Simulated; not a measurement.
# C7H16O: one molecule under many settings, part 2 of 2

Gaussian basis; the settings change from run to run. The steps go on from the part before.

## 9. r2SCAN0/cc-pVTZ

This run has density fitting with cc-pVTZ-jkfit, D3(BJ) with three-body dispersion, relativity set to scalar.

File in.yaml:

```yaml
crystal:
  periodic: [false, false, false]
  atoms:
    - {symbol: C, position_ang: [1.114878, -0.770801, -2.081251]}
    - {symbol: C, position_ang: [0.663997, -0.966776, -0.646537]}
    - {symbol: C, position_ang: [1.569676, -1.919759, 0.109542]}
    - {symbol: O, position_ang: [0.674109, 0.290410, 0.010711]}
    - {symbol: C, position_ang: [-0.552789, 0.796960, 0.530602]}
    - {symbol: C, position_ang: [-1.117342, -0.127638, 1.603973]}
    - {symbol: C, position_ang: [-0.165564, 2.129329, 1.148529]}
    - {symbol: C, position_ang: [-1.570941, 1.018516, -0.582954]}
    - {symbol: H, position_ang: [0.436949, -0.100343, -2.612511]}
    - {symbol: H, position_ang: [2.113770, -0.328056, -2.099285]}
    - {symbol: H, position_ang: [1.149824, -1.723788, -2.615321]}
    - {symbol: H, position_ang: [-0.351543, -1.380033, -0.652417]}
    - {symbol: H, position_ang: [2.582036, -1.511059, 0.156732]}
    - {symbol: H, position_ang: [1.613283, -2.894180, -0.383652]}
    - {symbol: H, position_ang: [1.214028, -2.063989, 1.131334]}
    - {symbol: H, position_ang: [-2.015671, 0.308518, 2.046825]}
    - {symbol: H, position_ang: [-0.381466, -0.278712, 2.396453]}
    - {symbol: H, position_ang: [-1.392827, -1.103355, 1.197054]}
    - {symbol: H, position_ang: [-1.036360, 2.621208, 1.587111]}
    - {symbol: H, position_ang: [0.261962, 2.785676, 0.388202]}
    - {symbol: H, position_ang: [0.581934, 1.977836, 1.929527]}
    - {symbol: H, position_ang: [-1.861675, 0.080414, -1.061427]}
    - {symbol: H, position_ang: [-2.477882, 1.477277, -0.182533]}
    - {symbol: H, position_ang: [-1.157388, 1.681947, -1.345309]}
basis:
  gaussian: {orbitals: cc-pVTZ, fitting: {mean_field: cc-pVTZ-jkfit}}
hamiltonian: {xc: {name: r2SCAN0}, dispersion: d3bjatm, pseudopotentials: {relativity: scalar}}
output: {forces: true}
```

The run is started by

```bash
$ dft run in.yaml --threads 4 --pin off --events-out ev --progress --plain --max-ram 66560MiB --backend cuda --devices 0, --max-vram 37GiB
```

Standard output (excerpt; [...] marks lines left out):

```text
Functional definition: r2SCAN0
  name "r2SCAN0"
  cite "Bursch, Neugebauer, Ehlert & Grimme, J. Chem. Phys. 156, 134105 (2022) doi:10.1063/5.0086040"
  cite "Furness, Kaplan, Ning, Perdew & Sun, J. Phys. Chem. Lett. 11, 8208 (2020) doi:10.1021/acs.jpclett.0c02405"
  cite "Furness, Kaplan, Ning, Perdew & Sun, J. Phys. Chem. Lett. 11, 9248 (2020) doi:10.1021/acs.jpclett.0c03077"
  parent r2scan
[...]
1112 factors; integrals over basis functions are off by at most 6.8e-1 eV
[...]
mean field -9568.51650045 eV, -351.6364956183 hartree, gradient 2.7e-5 eV, S^2 0.000000; 0 other end points of the search recorded, 0 dependent functions left out
[...]
reference -9568.51651288 eV, -351.6364960749 hartree; 33, 33 occupied and 431, 431 virtual orbitals, 1112 factors
Total energy: -9568.71345954 eV, -351.6437337310 hartree
Relativity: scalar
[...]
Atom 14 at     1.214028    -2.063989     1.131334 Å, force     0.053690     0.032101    -0.172999 eV/Å
Atom 15 at    -2.015671     0.308518     2.046825 Å, force     0.150946    -0.062568    -0.079862 eV/Å
Atom 16 at    -0.381466    -0.278712     2.396453 Å, force    -0.112561     0.029663    -0.138655 eV/Å
Atom 17 at    -1.392827    -1.103355     1.197054 Å, force     0.050474     0.164369     0.063554 eV/Å
Atom 18 at    -1.036360     2.621208     1.587111 Å, force     0.139612    -0.091712    -0.077078 eV/Å
Atom 19 at     0.261962     2.785676     0.388202 Å, force    -0.072400    -0.122521     0.121825 eV/Å
Atom 20 at     0.581934     1.977836     1.929527 Å, force    -0.126236     0.013475    -0.137649 eV/Å
Atom 21 at    -1.861675     0.080414    -1.061427 Å, force     0.054459     0.154820     0.081838 eV/Å
Atom 22 at    -2.477882     1.477277    -0.182533 Å, force     0.155809    -0.075183    -0.055916 eV/Å
Atom 23 at    -1.157388     1.681947    -1.345309 Å, force    -0.056711    -0.111471     0.130722 eV/Å
Dipole moment:    -0.219632    -0.106412    -0.010303 e Å
```

Run time: 7 s. Hardware: 1 × H100 (card shared with other runs) with 4 threads of AMD EPYC 7R13, shared host.

Largest force 0.192 eV/Å, dipole 1.17 D.

## 10. B3LYP5/STO-3G

Set apart from the defaults: charge +1, multiplicity 2.

in.yaml, as its differences from that of step 9:

```diff
@@ -28,4 +28,6 @@
 basis:
-  gaussian: {orbitals: cc-pVTZ, fitting: {mean_field: cc-pVTZ-jkfit}}
-hamiltonian: {xc: {name: r2SCAN0}, dispersion: d3bjatm, pseudopotentials: {relativity: scalar}}
+  gaussian: {orbitals: STO-3G}
+total_charge: 1
+magnetization: {spin_polarized: true, initial_magnetization: 1}
+hamiltonian: {xc: {name: B3LYP5}}
 output: {forces: true}
```

The run is started by

```bash
$ dft run in.yaml --threads 4 --pin off --events-out ev --progress --plain --max-ram 66560MiB --backend cpu
```

Standard output (excerpt; [...] marks lines left out):

```text
Functional definition: B3LYP5
  name "B3LYP5"
  cite "Stephens, Devlin, Chabalowski & Frisch, J. Phys. Chem. 98, 11623 (1994) doi:10.1021/j100096a001"
  cite "Becke, Phys. Rev. A 38, 3098 (1988) doi:10.1103/PhysRevA.38.3098"
  cite "Lee, Yang & Parr, Phys. Rev. B 37, 785 (1988) doi:10.1103/PhysRevB.37.785"
  cite "Vosko, Wilk & Nusair, Can. J. Phys. 58, 1200 (1980) doi:10.1139/p80-159"
[...]
807 factors; integrals over basis functions are off by at most 3.7e-5 eV
[...]
mean field -9436.78810331 eV, -346.7955663119 hartree, gradient 3.5e-5 eV, S^2 0.752032; 0 other end points of the search recorded, 0 dependent functions left out
[...]
reference -9436.78836937 eV, -346.7955760895 hartree; 33, 32 occupied and 23, 24 virtual orbitals, 807 factors
Total energy: -9436.78836937 eV, -346.7955760895 hartree
[...]
Atom 14 at     1.214028    -2.063989     1.131334 Å, force    -0.198801    -0.100840     0.383061 eV/Å
Atom 15 at    -2.015671     0.308518     2.046825 Å, force    -0.223759     0.400298    -0.022067 eV/Å
Atom 16 at    -0.381466    -0.278712     2.396453 Å, force     0.251217    -0.003854     0.349622 eV/Å
Atom 17 at    -1.392827    -1.103355     1.197054 Å, force    -0.151861    -0.326225    -0.135031 eV/Å
Atom 18 at    -1.036360     2.621208     1.587111 Å, force    -0.295229     0.059219     0.092312 eV/Å
Atom 19 at     0.261962     2.785676     0.388202 Å, force     0.107854     0.312725    -0.245868 eV/Å
Atom 20 at     0.581934     1.977836     1.929527 Å, force     0.230006     0.004625     0.342190 eV/Å
Atom 21 at    -1.861675     0.080414    -1.061427 Å, force    -0.153241    -0.322536    -0.141737 eV/Å
Atom 22 at    -2.477882     1.477277    -0.182533 Å, force    -0.136219     0.179075     0.400134 eV/Å
Atom 23 at    -1.157388     1.681947    -1.345309 Å, force     0.124163     0.317236    -0.263437 eV/Å
Dipole moment:    -0.080220    -0.172285    -0.073688 e Å
```

Wall time 2.3 s (4 threads of AMD EPYC 7R13, shared host).

Largest force 3.481 eV/Å, ⟨S²⟩ 0.752.

## 11. All runs side by side

```
               level  charge  multiplicity               geometry  functions  energy (eV)   time
      BLYP/def2-TZVP       0             1                relaxed        344    -9567.154  4.8 s
      B97/def2-TZVPD       0             1                 scaled        443    -9562.783  6.5 s
  CAM-B3LYP/def2-SVP       1             2  relaxed, point charge        192    -9544.098   12 s
     HSE06/def2-TZVP       0             1                relaxed        344    -9559.408  3.5 s
     SVWN5/def2-TZVP       0             1                relaxed        344    -9485.448    6 s
CCSD(T)/ANO-RCC-VTZP       0             1                relaxed        464    -9556.226   36 s
     r2SCAN0/pcseg-2       0             1                 scaled        464    -9564.595   16 s
     r2SCAN0/cc-pVTZ       0             1                relaxed        464    -9568.713    7 s
       B3LYP5/STO-3G       1             2                relaxed         56    -9436.788  2.3 s
```

## 12. What came out

This closing draws on all 2 parts.

| quantity | value |
| --- | --- |
| runs | 9 |
| quickest | B3LYP5/STO-3G, 2.3 s |
| slowest | CCSD(T)/ANO-RCC-VTZP, 36 s |
| spread of total energies, same state and geometry | 83.3 eV |
| dipole, same state and geometry | 1.16 to 1.17 D |

In words: Run time spans a factor of 16, from B3LYP5/STO-3G to CCSD(T)/ANO-RCC-VTZP. The jobs differ in tasks and options as well as level. Total energies at one charge and spin differ by 83 eV between levels, so only differences within one level mean anything. At the PBE0-D4/def2-TZVP geometry and in the same state, runs without warnings or point charges leave forces up to 0.76 eV/Å (BLYP/def2-TZVP). At that geometry and state the dipole changes by 1 % between the lowest and highest value.
